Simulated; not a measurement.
# SiP: a trial structure relaxed

Aim: relax a trial structure of SiP and see where it ends.

Method: DFT PBE+D3(BJ), scalar-relativistic, plane waves, PAW.

**1. The structure to begin with**

It takes space group P-3m1 (No. 164, trigonal). Conventional cell: a = 3.519 Å, b = 3.519 Å, c = 8.668 Å, α = 90.00°, β = 90.00°, γ = 120.00°. Si (site symmetry 3m) has 3 Si at 2.03 Å in its first shell of neighbours. P (site symmetry 3m) has 3 P at 2.33 Å in its first shell of neighbours.

As a file:

```
Si P
1.0
     3.51929    0.00000    0.00000
    -1.75964    3.04779    0.00000
     0.00000    0.00000    8.66767
Si P
2 2
Direct
  0.66667 0.33333 0.50451
  0.33333 0.66667 0.49549
  0.66667 0.33333 0.06544
  0.33333 0.66667 0.93456
```

Recipe of the guess: two kinds of sheet stacked in turn (P-3m1, No. 164). Its size is a rough estimate.

**2. The guess as it stands, on a coarse mesh**

The input, input.yaml:

```yaml
crystal:
  lattice:
    - [3.51928997, 0.0, 0.0]
    - [-1.75964499, 3.04779452, 0.0]
    - [0.0, 0.0, 8.66766556]
  atoms:
    - { symbol: Si, position: [0.66666667, 0.33333333, 0.50451186] }
    - { symbol: Si, position: [0.33333333, 0.66666667, 0.49548814] }
    - { symbol: P, position: [0.66666667, 0.33333333, 0.06544155] }
    - { symbol: P, position: [0.33333333, 0.66666667, 0.93455845] }
basis:
  ecutwfc: 420
kpoints:
  mp_grid: { grid: [6, 6, 2] }
hamiltonian:
  xc: pbe
  dispersion: d3bj
scf:
  occupations: { method: gaussian, width: 0.1 }
  lower_state_search: "off"
output:
  forces: true
  stress: true
  eigenvalues: true
```

Launch:

```console
> dft run input.yaml --threads 1 --pin off --max-ram 2560MiB --backend cpu --events-out ev --progress --plain --runs-dir out
```

Output, shortened:

```text
Warning: RAYON_NUM_THREADS=1 ignored (pool sized by the plan → 1); use --threads N
[...]
Pseudopotentials: kind: paw
Pseudopotential: Si, paw, valence charge 4, recommended cutoff 420 eV (normal), Si.paw
Pseudopotential: P, paw, valence charge 5, recommended cutoff 420 eV (normal), P.paw
Functional definition: PBE
[...]
Crystal: 4 atoms, lattice volume = 92.970 Å³
Basis set: ecut = 420 eV, 1811 PW (Γ), exchange–correlation on 48×48×120 points (8 copies of the dense FFT grid, shifted against one another)
Bands: 13, of which v1, the nominal top of the filled ones, is band 9 counted from 1 (8 counted from 0)
Symmetry: 12 space group operations
Space group: P-3m1 (ITA 164), of the structure as read, at distance tolerance 4.5e-5 Å
k-points: 14 of 72
[...]
SCF iter   1: F=—  HF=-2781.332326 eV  |F-HF|=—  |Δ(HF+E_count)|=         —  Δρ=2.98e-3  dr2=1.40e-2  ethr=1.77e-3  ⟨swp⟩=7.5  Hψ=1410  notcnv=0
[...]
SCF iter   6: F=-2781.328384 eV  HF=-2781.328384 eV  |F-HF|=1.13e-8  |Δ(HF+E_count)|=   3.78e-7  Δρ=2.28e-6  dr2=4.18e-9  ethr=5.56e-10  ⟨swp⟩=8.8  Hψ=1074  notcnv=0
[...]
SCF converged after 6 iterations
Free energy (F): -2781.328384 eV
[...]
E sigma→0 (E₀):  -2781.325785 eV
Entropy (-TS):   -0.005196 eV (-1.299 meV/atom)
Fermi energy:    5.032391 eV
[...]
--- Forces (eV/Å), atoms counted from 1 ---
  atom   1  Si    -0.00000000    -0.00000000     0.34838135
  atom   2  Si     0.00000000     0.00000000    -0.34838135
  atom   3  P     -0.00000000    -0.00000000     0.64338896
  atom   4  P      0.00000000     0.00000000    -0.64338896
[...]
--- Stress (GPa, compression-positive) ---
       18.019041      -0.000000       0.000000
       -0.000000      18.019041      -0.000000
        0.000000      -0.000000      -0.382080
  P = ⅓ Tr σ = 11.8853 GPa (118.853 kbar)
--- Band table (eV; the first three rows and the last of 14) ---
  k-point 0: bands = ["-9.6266", "-7.5402", "-2.1515", "1.3679", "2.6653", "2.6653", "3.7478", "3.7478", "3.8282", "5.5097", "6.8223", "6.8223", "8.1552"]
[...]
```

Run time: 2.2 s. Hardware: 1 thread of Intel Xeon at 2.70GHz, shared host; peak memory 0.34 GiB.

From the probe: pressure 11.9 GPa, largest force 0.64 eV/Å, gap on this mesh none (metal). A cheap, loose relaxation comes first.

**3. Rough relaxation on the coarse mesh**

Changes to input.yaml since step 2:

```diff
@@ -24 +24,6 @@
   eigenvalues: true
+relax:
+  adjacent_minimum: "off"
+  f_tol: 0.04
+  max_steps: 70
+  cell: { stress_tol: 0.4 }
```

Launch:

```console
> dft run input.yaml --threads 1 --pin off --max-ram 2560MiB --backend cpu --events-out ev --progress --plain --runs-dir out
```

Output:

```text
Warning: RAYON_NUM_THREADS=1 ignored (pool sized by the plan → 1); use --threads N
Engine: dft, x86_64-unknown-linux-gnu
Pseudopotentials: kind: paw
Pseudopotential: Si, paw, valence charge 4, recommended cutoff 420 eV (normal), Si.paw
Pseudopotential: P, paw, valence charge 5, recommended cutoff 420 eV (normal), P.paw
Functional definition: PBE
  parameter kappa = 0.804
  parameter beta = 0.06672455060314922
  exchange = pbe_x(kappa = kappa, mu = beta*pi^2/3)
  correlation = pbe_c(beta = beta)
Crystal: 4 atoms, lattice volume = 92.970 Å³
Basis set: ecut = 420 eV, 1811 PW (Γ), exchange–correlation on 48×48×120 points (8 copies of the dense FFT grid, shifted against one another)
Bands: 13, of which v1, the nominal top of the filled ones, is band 9 counted from 1 (8 counted from 0)
Symmetry: 12 space group operations
Space group: P-3m1 (ITA 164), of the structure as read, at distance tolerance 4.5e-5 Å
k-points: 14 of 72
Non-local potential: Si, projectors of the file, l = 0: 2, l = 1: 2, l = 2: 2
Non-local potential: P, projectors of the file, l = 0: 2, l = 1: 2, l = 2: 2
PAW form: soft (Blöchl's): semilocal exchange-correlation on the pseudo side does not see the compensation charge
PAW one-centre angular grid: Si, 110 points (default); XC on 64 Gauss nodes
PAW one-centre angular grid: P, 110 points (default); XC on 64 Gauss nodes
Initial density: superposition of atomic densities (neutral atoms: chi_scale 0, normalization atom), corrected by the library's trained network
Initial wavefunctions: pseudopotential atomic-orbital guess
Functional: x = pbe(κ = 0.804, μ = 0.2195149727645171), c = pbe(β = 0.06672455060314922)
SCF iter   1: F=—  HF=-2781.332330 eV  |F-HF|=—  |Δ(HF+E_count)|=         —  Δρ=2.98e-3  dr2=1.40e-2  ethr=1.77e-3  ⟨swp⟩=7.5  Hψ=1414  notcnv=0
preconditioner: auto → none  [insulator: Δε(μ)=0.243 eV  Ē_g=8.175 eV  σ=0.100 eV  W_gap=0.55  n_scr=10 (ndim 8)  ℏωp=16.3 eV  f_vac=0.004  D(μ)=1.08/eV (n_scr^D=4)  ε∞_Penn≈5.0]
SCF iter   2: F=—  HF=-2781.328143 eV  |F-HF|=—  |Δ(HF+E_count)|=   4.19e-3  Δρ=1.01e-3  dr2=1.77e-3  ethr=7.77e-5  ⟨swp⟩=2.2  Hψ=381  notcnv=0
SCF iter   3: F=—  HF=-2781.328368 eV  |F-HF|=—  |Δ(HF+E_count)|=   2.25e-4  Δρ=3.13e-4  dr2=1.99e-4  ethr=9.81e-6  ⟨swp⟩=2.1  Hψ=292  notcnv=0
SCF iter   4: F=—  HF=-2781.328397 eV  |F-HF|=—  |Δ(HF+E_count)|=   2.86e-5  Δρ=1.47e-4  dr2=1.28e-5  ethr=1.11e-6  ⟨swp⟩=2.6  Hψ=273  notcnv=0
SCF iter   5: F=—  HF=-2781.328383 eV  |F-HF|=—  |Δ(HF+E_count)|=   1.35e-5  Δρ=1.22e-5  dr2=1.22e-7  ethr=7.11e-8  ⟨swp⟩=2.3  Hψ=322  notcnv=0
SCF iter   6: F=-2781.328384 eV  HF=-2781.328384 eV  |F-HF|=1.27e-8  |Δ(HF+E_count)|=   3.77e-7  Δρ=2.48e-6  dr2=4.90e-9  ethr=5.56e-10  ⟨swp⟩=8.7  Hψ=1080  notcnv=0
SCF 1 converged in 6 iterations: F = -2781.328384 eV  dr2 = 4.90e-9
relax step   1: F+E_penalty+E_count = -2781.32838354 eV  Δ(F+E_penalty+E_count) = +0.000e0 eV  max|allowed force component| = 6.434e-1 eV/Å  Δτ_max = 0.0000 Å  P = +11.885 GPa  Ω = 92.970 Å³  (6 SCF iters, dr2 threshold 1.00e-7 eV, accepted)
Crystal: 4 atoms, lattice volume = 100.578 Å³
Basis set: ecut = 420 eV, 1973 PW (Γ), exchange–correlation on 48×48×120 points (8 copies of the dense FFT grid, shifted against one another)
Initial density: handed on by an earlier stage of this run
Initial wavefunctions: those handed on with the density
iter 1 solved again at ethr=1.56e-3 eV; its pass at ethr=3.10e-3 eV (dr2=2.81e-1 eV) is discarded
SCF iter   1: F=—  HF=-2781.964004 eV  |F-HF|=—  |Δ(HF+E_count)|=         —  Δρ=7.95e-3  dr2=2.81e-1  ethr=1.56e-3  ⟨swp⟩=1.1  Hψ=1542  notcnv=0
preconditioner: auto → none  [insulator: Δε(μ)=0.258 eV  Ē_g=7.717 eV  σ=0.100 eV  W_gap=0.93  n_scr=10 (ndim 8)  ℏωp=15.7 eV  f_vac=0.006  D(μ)=0.47/eV (n_scr^D=2)  ε∞_Penn≈5.1]
SCF iter   2: F=—  HF=-2781.899286 eV  |F-HF|=—  |Δ(HF+E_count)|=   6.47e-2  Δρ=3.70e-3  dr2=3.79e-2  ethr=1.56e-3  ⟨swp⟩=2.9  Hψ=337  notcnv=0
SCF iter   3: F=—  HF=-2781.890091 eV  |F-HF|=—  |Δ(HF+E_count)|=   9.19e-3  Δρ=1.40e-3  dr2=2.17e-3  ethr=2.11e-4  ⟨swp⟩=2.0  Hψ=327  notcnv=0
SCF iter   4: F=—  HF=-2781.889616 eV  |F-HF|=—  |Δ(HF+E_count)|=   4.76e-4  Δρ=3.27e-4  dr2=9.03e-5  ethr=1.21e-5  ⟨swp⟩=2.1  Hψ=284  notcnv=0
SCF iter   5: F=—  HF=-2781.889550 eV  |F-HF|=—  |Δ(HF+E_count)|=   6.57e-5  Δρ=5.77e-5  dr2=5.65e-6  ethr=5.02e-7  ⟨swp⟩=2.3  Hψ=306  notcnv=0
SCF iter   6: F=-2781.889551 eV  HF=-2781.889551 eV  |F-HF|=5.80e-9  |Δ(HF+E_count)|=   5.59e-7  Δρ=6.93e-6  dr2=7.60e-8  ethr=2.22e-9  ⟨swp⟩=9.8  Hψ=1246  notcnv=0
SCF 2 converged in 6 iterations: F = -2781.889551 eV  dr2 = 7.60e-8
relax step   2: F+E_penalty+E_count = -2781.88955083 eV  Δ(F+E_penalty+E_count) = -5.612e-1 eV  max|allowed force component| = 4.463e-1 eV/Å  Δτ_max = 0.0219 Å  P = +1.418 GPa  Ω = 100.578 Å³  energy of the carried Pulay correction = -7.834e-4 eV  (6 SCF iters, dr2 threshold 4.00e-7 eV, accepted)
Crystal: 4 atoms, lattice volume = 97.401 Å³
Basis set: ecut = 420 eV, 1923 PW (Γ), exchange–correlation on 48×48×120 points (8 copies of the dense FFT grid, shifted against one another)
iter 1 solved again at ethr=1.22e-4 eV; its pass at ethr=3.10e-3 eV (dr2=2.20e-2 eV) is discarded
SCF iter   1: F=—  HF=-2782.012111 eV  |F-HF|=—  |Δ(HF+E_count)|=         —  Δρ=3.91e-3  dr2=2.21e-2  ethr=1.22e-4  ⟨swp⟩=1.7  Hψ=1611  notcnv=0
preconditioner: auto → none  [insulator: Δε(μ)=0.175 eV  Ē_g=7.662 eV  σ=0.100 eV  W_gap=0.64  n_scr=10 (ndim 8)  ℏωp=16.0 eV  f_vac=0.000  D(μ)=0.92/eV (n_scr^D=2)  ε∞_Penn≈5.3]
SCF iter   2: F=—  HF=-2782.006186 eV  |F-HF|=—  |Δ(HF+E_count)|=   5.92e-3  Δρ=1.41e-3  dr2=1.63e-3  ethr=1.22e-4  ⟨swp⟩=2.3  Hψ=267  notcnv=0
SCF iter   3: F=—  HF=-2782.006197 eV  |F-HF|=—  |Δ(HF+E_count)|=   1.11e-5  Δρ=3.55e-4  dr2=7.58e-5  ethr=9.06e-6  ⟨swp⟩=2.2  Hψ=293  notcnv=0
SCF iter   4: F=—  HF=-2782.006154 eV  |F-HF|=—  |Δ(HF+E_count)|=   4.36e-5  Δρ=8.10e-5  dr2=9.49e-6  ethr=4.21e-7  ⟨swp⟩=2.2  Hψ=305  notcnv=0
SCF iter   5: F=—  HF=-2782.006151 eV  |F-HF|=—  |Δ(HF+E_count)|=   2.89e-6  Δρ=1.40e-5  dr2=6.14e-7  ethr=5.27e-8  ⟨swp⟩=2.1  Hψ=289  notcnv=0
SCF iter   6: F=-2782.006151 eV  HF=-2782.006151 eV  |F-HF|=5.19e-8  |Δ(HF+E_count)|=   1.03e-7  Δρ=4.51e-6  dr2=6.41e-8  ethr=2.22e-9  ⟨swp⟩=7.5  Hψ=1100  notcnv=0
SCF 3 converged in 6 iterations: F = -2782.006151 eV  dr2 = 6.41e-8
relax step   3: F+E_penalty+E_count = -2782.00615059 eV  Δ(F+E_penalty+E_count) = -1.166e-1 eV  max|allowed force component| = 2.238e-1 eV/Å  Δτ_max = 0.0478 Å  P = -0.559 GPa  Ω = 97.401 Å³  energy of the carried Pulay correction = -4.639e-4 eV  (6 SCF iters, dr2 threshold 4.00e-7 eV, accepted)
[... from here on, the SCF cycles and remarks between the steps are left out ...]
relax step   4: F+E_penalty+E_count = -2782.11687955 eV  Δ(F+E_penalty+E_count) = -1.107e-1 eV  max|allowed force component| = 3.765e-1 eV/Å  Δτ_max = 0.0830 Å  P = -1.136 GPa  Ω = 93.166 Å³  energy of the carried Pulay correction = -2.094e-5 eV  (6 SCF iters, dr2 threshold 4.00e-7 eV, accepted)
relax step   5: F+E_penalty+E_count = -2782.25131966 eV  Δ(F+E_penalty+E_count) = -1.344e-1 eV  max|allowed force component| = 1.990e-1 eV/Å  Δτ_max = 0.1939 Å  P = -1.507 GPa  Ω = 88.278 Å³  energy of the carried Pulay correction = +5.159e-4 eV  (6 SCF iters, dr2 threshold 4.00e-7 eV, accepted)
relax step   6: F+E_penalty+E_count = -2782.19726589 eV  Δ(F+E_penalty+E_count) = +5.405e-2 eV  max|allowed force component| = 7.309e-1 eV/Å  Δτ_max = 0.1937 Å  P = -2.806 GPa  Ω = 86.322 Å³  energy of the carried Pulay correction = +7.389e-4 eV  (6 SCF iters, dr2 threshold 4.00e-7 eV, rejected (line search))
relax step   7: F+E_penalty+E_count = -2782.30625715 eV  Δ(F+E_penalty+E_count) = -5.494e-2 eV  max|allowed force component| = 1.327e-1 eV/Å  Δτ_max = 0.0777 Å  P = +0.313 GPa  Ω = 85.632 Å³  energy of the carried Pulay correction = +8.188e-4 eV  (7 SCF iters, accepted)
relax step   8: F+E_penalty+E_count = -2782.31128074 eV  Δ(F+E_penalty+E_count) = -5.024e-3 eV  max|allowed force component| = 1.171e-1 eV/Å  Δτ_max = 0.0235 Å  P = -0.445 GPa  Ω = 87.527 Å³  energy of the carried Pulay correction = +6.010e-4 eV  (6 SCF iters, dr2 threshold 4.00e-7 eV, accepted)
relax step   9: F+E_penalty+E_count = -2782.31302261 eV  Δ(F+E_penalty+E_count) = -1.742e-3 eV  max|allowed force component| = 6.552e-2 eV/Å  Δτ_max = 0.0181 Å  P = +0.144 GPa  Ω = 86.993 Å³  energy of the carried Pulay correction = +6.620e-4 eV  (6 SCF iters, dr2 threshold 4.00e-7 eV, accepted)
relax step  10: F+E_penalty+E_count = -2782.31358510 eV  Δ(F+E_penalty+E_count) = -5.625e-4 eV  max|allowed force component| = 2.482e-3 eV/Å  Δτ_max = 0.0079 Å  P = -0.011 GPa  Ω = 86.965 Å³  energy of the carried Pulay correction = +6.652e-4 eV  (4 SCF iters, dr2 threshold 2.68e-7 eV, accepted)
Basis set: ecut = 420 eV, 1681 PW (Γ), exchange–correlation on 50×50×108 points (8 copies of the dense FFT grid, shifted against one another)
Initial wavefunctions: pseudopotential atomic-orbital guess (no wavefunctions were taken with the density)
iter 1 solved again at ethr=1.93e-7 eV; its pass at ethr=3.10e-3 eV (dr2=3.47e-5 eV) is discarded
SCF iter   1: F=—  HF=-2782.313930 eV  |F-HF|=—  |Δ(HF+E_count)|=         —  Δρ=5.27e-5  dr2=3.55e-7  ethr=1.93e-7  ⟨swp⟩=4.1  Hψ=1980  notcnv=0
preconditioner: auto → Kerker (q_TF=auto, 2.098 Å⁻¹)  [metal: Δε(μ)=0.032 eV  Ē_g=7.600 eV  σ=0.100 eV  W_gap=0.18  n_scr=10 (ndim 8)  ℏωp=16.9 eV  f_vac=0.000  D(μ)=1.22/eV (n_scr^D=2)]
SCF iter   2: F=—  HF=-2782.313896 eV  |F-HF|=—  |Δ(HF+E_count)|=   3.44e-5  Δρ=2.82e-5  dr2=1.47e-7  ethr=1.97e-9  ⟨swp⟩=2.5  Hψ=340  notcnv=0
SCF iter   3: F=—  HF=-2782.313897 eV  |F-HF|=—  |Δ(HF+E_count)|=   9.45e-7  Δρ=2.25e-6  dr2=2.06e-8  ethr=8.16e-10  ⟨swp⟩=2.0  Hψ=314  notcnv=0
SCF iter   4: F=-2782.313897 eV  HF=-2782.313897 eV  |F-HF|=1.08e-10  |Δ(HF+E_count)|=  5.14e-10  Δρ=8.62e-7  dr2=7.76e-10  ethr=1.42e-11  ⟨swp⟩=5.8  Hψ=1104  notcnv=0
SCF 11 converged in 4 iterations: F = -2782.313897 eV  dr2 = 7.76e-10
relax step  11: F+E_penalty+E_count = -2782.31389683 eV  Δ(F+E_penalty+E_count) = -3.117e-4 eV  max|allowed force component| = 2.447e-3 eV/Å  Δτ_max = 0.0000 Å  P = -0.002 GPa  Ω = 86.965 Å³  stress off target by 3.23e-3 GPa  SCF on the basis re-selected at this cell (its energy is not comparable with the rows above)  (4 SCF iters)
basis re-selected at this cell: Δ(F+E_penalty+E_count) = -3.117e-4 eV, ΔP = +0.009 GPa vs the last step (what re-selecting the basis moved, of the pressure what is left beyond the Pulay correction that the steps carried, after the strain that the cell walked since its last selection, with what the two solves' SCF thresholds leave and, on support functions, any second-order correction that the steps lacked; it is no measure of the basis error at this ecutwfc). The dense FFT grid was sized anew with the basis: this SCF ran on 25×25×54 points, the steps before it on 24×24×60, so part of this shift can come from that change (see relax.cell in the input reference). This SCF's stress stands 3.23e-3 GPa from its target on what of the cell is left free (relax.cell.stress_tol is 4.00e-1 GPa) and its largest allowed force component is 2.45e-3 eV/Å (relax.f_tol is 4.00e-2 eV/Å): within both
SCF converged after 4 iterations
Free energy (F): -2782.313897 eV
Harris-Foulkes:  -2782.313897 eV  (|F-HF|=1.08e-10)
Internal energy: -2782.307806 eV  (E = F + TS)
E sigma→0 (E₀):  -2782.310851 eV
Entropy (-TS):   -0.006091 eV (-1.523 meV/atom)
Fermi energy:    5.887670 eV
--- Per-component energies (eV) ---
  E_band       = 2.033206
  E_kinetic    = 215.092814
  E_local      = -222.659554  (includes V_loc(G=0)·N_el)
  E_nonlocal   = 121.178871
  E_hartree    = 59.498872
  E_xc         = -230.340276
  E_vxc        = -210.910918  (∫ρ·V_xc dr)
  E_paw        = -2163.877698  (= ΣΔE_a)
  E_vpaw       = -19.665769  (= ΣTr[D̂ρ^β])
  E_aug_tail   = 0.000021  (compensation charges beyond the density's cutoff)
  E_ewald      = -559.820752
  E_disp       = -1.380102  (pairwise vdW)
  E_smearing   = -0.006091  (= −TS)
  E_closure    = 0.000000  (closes the sum)
  Σ components = -2782.313897   (vs F -2782.313897, Δ=0.00e0)
--- Forces (eV/Å), atoms counted from 1 ---
  atom   1  Si    -0.00000000     0.00000000    -0.00185173
  atom   2  Si     0.00000000    -0.00000000     0.00185173
  atom   3  P      0.00000000    -0.00000000    -0.00244693
  atom   4  P     -0.00000000     0.00000000     0.00244693
  max |Σ_I F_I| component: 9.25e-18 eV/Å
--- Stress (GPa, compression-positive) ---
       -0.003229      -0.000000       0.000000
       -0.000000      -0.003229      -0.000000
        0.000000      -0.000000      -0.000318
  P = ⅓ Tr σ = -0.0023 GPa (-0.023 kbar)
--- Band table (eV; the first three rows and the last of 14) ---
  k-point 0: bands = ["-8.4888", "-5.5271", "-1.8173", "2.7571", "3.1849", "3.1849", "4.5794", "5.5938", "5.5938", "5.8780", "7.2477", "7.2477", "9.5477"]
  k-point 1: bands = ["-8.4714", "-5.6466", "-1.2203", "1.3231", "3.1933", "3.1933", "5.2681", "5.5517", "5.5517", "6.5815", "7.2831", "7.2831", "9.5722"]
  k-point 2: bands = ["-8.1487", "-5.1555", "-1.8036", "1.0118", "2.6698", "3.3416", "3.8496", "4.6760", "4.9765", "6.2853", "7.6709", "7.9918", "8.6458"]
  k-point 13: bands = ["-5.1304", "-5.1304", "-1.8218", "-1.8218", "-0.2439", "1.3470", "2.8813", "2.8813", "5.1825", "5.1825", "7.2203", "8.9111", "10.0563"]
--- Relaxed structure (10 steps of the walk, 9 accepted, 1 SCFs on fresh bases) ---
  F+E_penalty+E_count = -2782.31389683 eV   max|allowed force component| = 2.447e-3 eV/Å   (the final SCF, on the basis selected at the relaxed cell)
  cell:  # Å, volume = 86.9647 Å³
    - [3.640325599211536, 2.9860326253580293e-9, -1.7849949402589784e-17]
    - [-1.8201628021917482, 3.1526144454709826, 1.784994940258979e-17]
    - [-4.3962672302733254e-17, 2.5381860640196934e-17, 7.577605598702248]
  atoms:
    - { symbol: Si, position: [0.6666666666666669, 0.33333333333333337, 0.5500904124327745] }
    - { symbol: Si, position: [0.33333333333333337, 0.6666666666666666, 0.44990958756722577] }
    - { symbol: P, position: [0.6666666666666669, 0.33333333333333337, 0.07316625439378563] }
    - { symbol: P, position: [0.33333333333333337, 0.6666666666666666, 0.9268337456062147] }
```

Run time: 16 s. Hardware: 1 thread of Intel Xeon at 2.70GHz, shared host; peak memory 0.36 GiB.

Relaxation path:

| step | energy from step 1 (eV/cell) | largest force component (eV/Å) | pressure (GPa) | volume (Å³) |
| --- | --- | --- | --- | --- |
| 1 | 0.0000 | 0.6434 | 11.89 | 92.97 |
| 2 | -0.5612 | 0.4463 | 1.42 | 100.58 |
| 3 | -0.6778 | 0.2238 | -0.56 | 97.40 |
| 4 | -0.7885 | 0.3765 | -1.14 | 93.17 |
| 5 | -0.9229 | 0.1990 | -1.51 | 88.28 |
| 6 | -0.8689 | 0.7309 | -2.81 | 86.32 |
| 7 | -0.9779 | 0.1327 | 0.31 | 85.63 |
| 8 | -0.9829 | 0.1171 | -0.44 | 87.53 |
| 9 | -0.9846 | 0.0655 | 0.14 | 86.99 |
| 10 | -0.9852 | 0.0025 | -0.01 | 86.96 |
| 11 | -0.9855 | 0.0024 | 0.00 | 86.96 |

Step 1 is the start. Step 11 repeats the geometry before it on a plane-wave basis chosen anew for that cell, so its energy need not be comparable with the rows above. Step 6 was tried and not accepted.

|  | before | after | change |
| --- | --- | --- | --- |
| a (Å) | 3.519 | 3.640 | +3.4 % |
| b (Å) | 3.519 | 3.640 | +3.4 % |
| c (Å) | 8.668 | 7.578 | -12.6 % |
| volume (Å³/atom) | 23.24 | 21.74 | -6.5 % |
| shortest distance (Å) | 2.033 | 2.235 | +9.9 % |
| space group (0.01 Å) | P-3m1 | P-3m1 | same |

Forces and stress were held to the start's 12 operations: a distortion of lower symmetry was not tested.

[end of part 1 of 2]
